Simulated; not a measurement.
# BClH₂SSi: a spread of methods and bases

Aim: run BClH₂SSi under a spread of inputs, and see what each costs and gives.

Program: an electronic-structure code, Gaussian basis. Level of theory: the settings change from run to run. These are calculated values, not measurements.

### 1 The molecule

The structure was relaxed beforehand with PBE0-D4 in a triple-zeta def2 set.

SMILES `ClB1[SiH2]S1`, 6 atoms, charge 0, spin multiplicity 1.

Atoms are counted from 1 here; the program's logs count them from 0.

Bond lengths: Cl1–B2 1.722 Å, B2–Si3 1.928 Å, B2–S4 1.769 Å, Si3–S4 2.181 Å, Si3–H5 1.482 Å, Si3–H6 1.482 Å. Angles: Cl1–B2–Si3 153.3°, Cl1–B2–S4 134.5°, Si3–B2–S4 72.2°, B2–Si3–S4 50.5°, B2–Si3–H5 123.9°, B2–Si3–H6 123.9°, S4–Si3–H5 114.1°, S4–Si3–H6 114.1°, H5–Si3–H6 111.7°, B2–S4–Si3 57.3°.

### 2 RPBE/def2-SVP

This run has atoms shaken by 0.08 Å, a point charge of 0.50 e beside it, the search for lower states set to off.

The input, in.yaml:

```yaml
crystal:
  periodic: [false, false, false]
  atoms:
    - {symbol: Cl, position_ang: [-0.143646, -2.735026, 0.660766]}
    - {symbol: B, position_ang: [-0.308078, -1.136764, 0.181761]}
    - {symbol: Si, position_ang: [0.462431, 0.833761, -0.167328]}
    - {symbol: S, position_ang: [-1.322396, -0.075555, -0.660640]}
    - {symbol: H, position_ang: [1.360049, 1.205537, -1.128448]}
    - {symbol: H, position_ang: [0.150865, 1.750132, 1.109182]}
basis:
  gaussian: {orbitals: def2-SVP, point_charges: [{charge: 0.50, position_ang: [5.216, -0.065, 0.539]}]}
hamiltonian: {xc: {name: RPBE}}
scf: {lower_state_search: off}
```

Launch:

```sh
dft run in.yaml --threads 2 --pin off --events-out ev --progress --plain --max-ram 4352MiB
```

Log:

```text
Functional definition: RPBE
  name "RPBE"
  cite "Hammer, Hansen & Nørskov, Phys. Rev. B 59, 7413 (1999) doi:10.1103/PhysRevB.59.7413"
  cite "Perdew, Burke & Ernzerhof, Phys. Rev. Lett. 77, 3865 (1996) doi:10.1103/PhysRevLett.77.3865"
  parameter kappa = 0.804
  parameter beta = 0.06672455060314922
  exchange = rpbe_x(kappa = kappa, mu = beta*pi^2/3)
  correlation = pbe_c(beta = beta)
these checks for a lower state are left out or cut short: stability, starts, cluster_reference, orbital_swaps, neighbouring_geometries, increment
866 factors; their error is unknown
mean field evaluation 1: about -31929.4587 eV, gradient 2.7e1 eV
mean field evaluation 2: about -31924.7547 eV, gradient 4.7e1 eV
mean field evaluation 4: about -31931.8354 eV, gradient 3.1e0 eV
mean field evaluation 8: about -31931.8666 eV, gradient 3.3e-2 eV
mean field evaluation 16: about -31931.8006 eV, gradient 4.7e-5 eV
mean field -31931.80062789 eV, -1173.4720289233 hartree, gradient 1.7e-6 eV, S^2 0.000000; 0 other end points of the search recorded, 0 dependent functions left out
reference -31931.80065649 eV, -1173.4720299742 hartree; 27, 27 occupied and 51, 51 virtual orbitals, 866 factors
Total energy: -31931.80065649 eV, -1173.4720299742 hartree
Checks for a lower state left out: stability, starts, cluster_reference, orbital_swaps, neighbouring_geometries, increment
```

It took 0.6 s on 2 threads of Arm Neoverse V1, shared host.

### 3 CCSD/def2-mTZVPP

Options: charge -1, multiplicity 2, high accuracy, the search for lower states set to off.

The input, in.yaml:

```yaml
crystal:
  periodic: [false, false, false]
  atoms:
    - {symbol: Cl, position_ang: [-0.167233, -2.680102, 0.669741]}
    - {symbol: B, position_ang: [-0.268028, -1.043812, 0.142332]}
    - {symbol: Si, position_ang: [0.398216, 0.758577, -0.018798]}
    - {symbol: S, position_ang: [-1.457604, -0.105637, -0.771271]}
    - {symbol: H, position_ang: [1.332973, 1.201457, -1.079529]}
    - {symbol: H, position_ang: [0.203776, 1.805618, 1.011223]}
basis:
  gaussian: {orbitals: def2-mTZVPP}
total_charge: -1
magnetization: {spin_polarized: true, initial_magnetization: 1}
hamiltonian: {xc: {name: HF}}
correlation: {method: ccsd}
accuracy: high
scf: {lower_state_search: off}
```

Launched as before.

Log:

```text
Functional definition: HF
  name "HF"
  cite "Fock, Z. Phys. 61, 126 (1930) doi:10.1007/BF01340294"
  parent pbe
  exchange = exact_x
  correlation = 0
these checks for a lower state are left out or cut short: stability, starts, cluster_reference, orbital_swaps, neighbouring_geometries, increment
2080 factors; integrals over basis functions are off by at most 3.9e-9 eV
mean field evaluation 1: about -31886.2335 eV, gradient 1.2e1 eV
mean field evaluation 2: about -31886.2444 eV, gradient 1.2e1 eV
mean field evaluation 4: about -31887.7298 eV, gradient 2.1e0 eV
mean field evaluation 8: about -31887.8026 eV, gradient 2.6e-1 eV
mean field evaluation 16: about -31887.8064 eV, gradient 2.9e-8 eV
mean field -31887.80644721 eV, -1171.8552726033 hartree, gradient 2.9e-8 eV, S^2 0.780156; 0 other end points of the search recorded, 0 dependent functions left out
16 core orbitals not correlated: weight in the atoms' cores, before any rotation towards them, 1.000 or more for the frozen orbitals, at most 0.000 for the correlated occupied ones
reference -31887.80644721 eV, -1171.8552726033 hartree; 12, 11 occupied and 82, 83 virtual orbitals, 2080 factors
second order -13.40485815 eV of doubles, -0.00000000 eV of singles
cycle   1  -14.06307435 eV  change   -6.6e-1 eV  update   9.3e-2
cycle   2  -14.44654467 eV  change   -3.8e-1 eV  update   3.0e-2
cycle   3  -14.52298848 eV  change   -7.6e-2 eV  update   1.6e-2
cycle   4  -14.52046255 eV  change    2.5e-3 eV  update   6.5e-3
cycle   5  -14.52001494 eV  change    4.5e-4 eV  update   2.9e-3
cycle   6  -14.52024557 eV  change   -2.3e-4 eV  update   1.1e-3
cycle   7  -14.52056390 eV  change   -3.2e-4 eV  update   4.5e-4
cycle   8  -14.52070059 eV  change   -1.4e-4 eV  update   1.9e-4
cycle   9  -14.52068701 eV  change    1.4e-5 eV  update   7.7e-5
cycle  10  -14.52065997 eV  change    2.7e-5 eV  update   3.2e-5
cycle  11  -14.52067145 eV  change   -1.1e-5 eV  update   1.5e-5
cycle  12  -14.52067430 eV  change   -2.9e-6 eV  update   6.1e-6
cycle  13  -14.52067803 eV  change   -3.7e-6 eV  update   2.2e-6
cycle  14  -14.52067754 eV  change    4.9e-7 eV  update   8.7e-7
cycle  15  -14.52067704 eV  change    5.0e-7 eV  update   3.7e-7
cycle  16  -14.52067695 eV  change    8.9e-8 eV  update   2.1e-7
cycle  17  -14.52067696 eV  change   -1.2e-8 eV  update   1.5e-7
cycle  18  -14.52067699 eV  change   -2.7e-8 eV  update   1.3e-7
cycle  19  -14.52067701 eV  change   -2.3e-8 eV  update   1.0e-7
cycle  20  -14.52067702 eV  change   -7.2e-9 eV  update   8.5e-8
cycle  21  -14.52067704 eV  change   -2.1e-8 eV  update   6.6e-8
cycle  22  -14.52067704 eV  change    7.1e-9 eV  update   4.8e-8
cycle  23  -14.52067702 eV  change    1.3e-8 eV  update   3.5e-8
cycle  24  -14.52067704 eV  change   -1.9e-8 eV  update   1.1e-7
cycle  25  -14.52067704 eV  change    5.8e-9 eV  update   2.8e-8
cycle  26  -14.52067704 eV  change   -2.5e-9 eV  update   9.5e-9
cycle  27  -14.52067704 eV  change    1.6e-9 eV  update   4.3e-9
cycle  28  -14.52067704 eV  change   8.4e-11 eV  update   1.9e-9
Total energy: -31902.32712424 eV, -1172.3888976419 hartree
Checks for a lower state left out: stability, starts, cluster_reference, orbital_swaps, neighbouring_geometries, increment
```

Wall time 48 s (2 threads of Arm Neoverse V1, shared host); peak memory 1.5 GiB.

⟨S²⟩ 0.780, T1 0.016.

### 4 SPW92/def2-mTZVPP

This run has high accuracy.

in.yaml, as its differences from that of step 3:

```diff
@@ -11,7 +11,4 @@
   gaussian: {orbitals: def2-mTZVPP}
-total_charge: -1
-magnetization: {spin_polarized: true, initial_magnetization: 1}
-hamiltonian: {xc: {name: HF}}
-correlation: {method: ccsd}
+hamiltonian: {xc: {name: SPW92}}
 accuracy: high
-scf: {lower_state_search: off}
+output: {forces: true}
```

Same command.

Log:

```text
Functional definition: SPW92
  name "SPW92"
  cite "Dirac, Proc. Camb. Phil. Soc. 26, 376 (1930) doi:10.1017/S0305004100016108"
  cite "Slater, Phys. Rev. 81, 385 (1951) doi:10.1103/PhysRev.81.385"
  cite "Perdew & Wang, Phys. Rev. B 45, 13244 (1992) doi:10.1103/PhysRevB.45.13244"
  exchange = slater_x
  correlation = pw_c
2080 factors; integrals over basis functions are off by at most 3.9e-9 eV
mean field evaluation 1: about -31825.7007 eV, gradient 3.6e1 eV
mean field evaluation 2: about -31815.5698 eV, gradient 6.5e1 eV
mean field evaluation 4: about -31829.5660 eV, gradient 6.4e0 eV
mean field evaluation 8: about -31829.6862 eV, gradient 1.7e-1 eV
mean field evaluation 16: about -31829.6863 eV, gradient 1.6e-5 eV
mean field -31829.68628181 eV, -1169.7193959204 hartree, gradient 1.3e-8 eV, S^2 0.000000; 0 other end points of the search recorded, 0 dependent functions left out
the calculation of the forces begins
reference -31829.68628519 eV, -1169.7193960447 hartree; 27, 27 occupied and 83, 83 virtual orbitals, 2080 factors
Total energy: -31829.68628519 eV, -1169.7193960447 hartree
Atom 0 at    -0.167233    -2.680102     0.669741 Å, force    -0.003163     0.077311    -0.024076 eV/Å
Atom 1 at    -0.268028    -1.043812     0.142332 Å, force     0.012059     0.007662     0.004239 eV/Å
Atom 2 at     0.398216     0.758577    -0.018798 Å, force     0.193687    -0.160757     0.151161 eV/Å
Atom 3 at    -1.457604    -0.105637    -0.771271 Å, force    -0.220010    -0.095756    -0.091189 eV/Å
Atom 4 at     1.332973     1.201457    -1.079529 Å, force     0.081704     0.046608    -0.155313 eV/Å
Atom 5 at     0.203776     1.805618     1.011223 Å, force    -0.064277     0.124932     0.115177 eV/Å
Dipole moment:     0.149069     0.208209     0.020313 e Å
```

Run time: 4.1 s. Hardware: 2 threads of Arm Neoverse V1, shared host.

Largest force 0.294 eV/Å, dipole 1.23 D.

### 5 r2SCAN50/def2-TZVPP

Set apart from the defaults: atoms shaken by 0.03 Å, D3(BJ) dispersion, the search for lower states set to light.

The input, in.yaml:

```yaml
crystal:
  periodic: [false, false, false]
  atoms:
    - {symbol: Cl, position_ang: [-0.149633, -2.715411, 0.640976]}
    - {symbol: B, position_ang: [-0.262064, -0.996279, 0.173865]}
    - {symbol: Si, position_ang: [0.336487, 0.764527, 0.010207]}
    - {symbol: S, position_ang: [-1.411520, -0.107889, -0.729804]}
    - {symbol: H, position_ang: [1.357916, 1.264721, -1.106095]}
    - {symbol: H, position_ang: [0.210322, 1.779972, 1.013364]}
basis:
  gaussian: {orbitals: def2-TZVPP}
hamiltonian: {xc: {name: r2SCAN50}, dispersion: d3bj}
scf: {lower_state_search: light}
```

The command is unchanged.

Log:

```text
Warning: the engine holds no damping parameters fitted to this dispersion correction and functional, so the run takes those fitted to r2scan50 beside the three-body term, which d3bj leaves out (hamiltonian.dispersion, under Limitations)
Functional definition: r2SCAN50
  name "r2SCAN50"
  cite "Bursch, Neugebauer, Ehlert & Grimme, J. Chem. Phys. 156, 134105 (2022) doi:10.1063/5.0086040"
  cite "Furness, Kaplan, Ning, Perdew & Sun, J. Phys. Chem. Lett. 11, 8208 (2020) doi:10.1021/acs.jpclett.0c02405"
  cite "Furness, Kaplan, Ning, Perdew & Sun, J. Phys. Chem. Lett. 11, 9248 (2020) doi:10.1021/acs.jpclett.0c03077"
  parent r2scan
  parameter a = 0.5
  parameter k0 = 0.174
  parameter k1 = 0.065
  parameter a1 = 4.9479
  exchange = (1 - a)*r2scan_x(k0 = k0, k1 = k1, a1 = a1) + a*exact_x
  correlation = r2scan_c
1316 factors; their error is unknown
mean field evaluation 1: about -31942.5128 eV, gradient 1.8e1 eV
mean field evaluation 2: about -31942.8755 eV, gradient 1.5e1 eV
mean field evaluation 4: about -31943.3770 eV, gradient 1.1e0 eV
mean field evaluation 8: about -31943.5192 eV, gradient 2.0e-1 eV
mean field evaluation 16: about -31943.5193 eV, gradient 4.4e-5 eV
mean field -31943.51926012 eV, -1173.9026807143 hartree, gradient 4.4e-5 eV, S^2 0.000000; 0 other end points of the search recorded, 0 dependent functions left out
reference -31943.51926682 eV, -1173.9026809607 hartree; 27, 27 occupied and 158, 158 virtual orbitals, 1316 factors
Total energy: -31943.58498583 eV, -1173.9050960899 hartree
```

Run time: 6 s. Hardware: 2 threads of Arm Neoverse V1, shared host.

[end of part 1 of 2]
